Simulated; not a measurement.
# Cd²⁺ in [Kr] 4d10: an all-electron calculation

Aim: the levels, the sizes of the orbitals and the parts of the energy of the cadmium ion Cd2+.

Method: Dirac Kohn-Sham, PBEsol, spin-unpolarised, spherical densities, point nucleus. Code: a radial shooting solver on a logarithmic mesh, Libxc functionals.

## Step 1: Starting point

- element: cadmium (Z = 48)
- charge: +2
- electrons: 46
- configuration: [Kr] 4d10

Outer shells as boxes (Hund's rule):

Cd²⁺
```
[Kr] core
4d [↑↓][↑↓][↑↓][↑↓][↑↓]
```

## Step 2: Self-consistent calculation

Settings of this run:

```text
Z 48
configuration [Kr] 4d10 5s0 5p0
relativity Dirac
functional pbe_sol,pbe_sol
spin unpolarised
j_filling energy
nucleus point
c 137.035999084
```

The run is started by

```
$ python run_ks.py task.json out
```

All runs below come from this command, one after another.

What does the calculation give?

The runs gave:

| quantity | value |
| --- | --- |
| total energy | -5592.46030 hartree |
| exchange-correlation share of it | 2.71 % |
| −T/E | 1.0486 |
| highest occupied level | 4d5/2, -30.147 eV |
| most extended occupied level | 4d5/2, <r> = 1.26 bohr |
| radius at density 0.001 e/bohr³ | 3.24 bohr |
| maxima of the radial density | 4 |
| ionisation energy, NIST | 37.47 (exp.) eV |

**Reading.** The radial density shows 4 maxima for 4 occupied principal shells. −T/E is 1.049: with relativity the kinetic term as defined here no longer equals −E. The top level binds by 30.147 eV, 80 % of the NIST ionisation energy of 37.47 eV; the potential of a semilocal functional falls off too fast, so its top eigenvalue is too shallow. 

**Sources of the measured values.**

NIST reports: ionisation energy of Cd²⁺ 37.468 ± 0.006 eV.

Time and hardware: the run behind this took 0.11 s on one thread (processor not recorded).
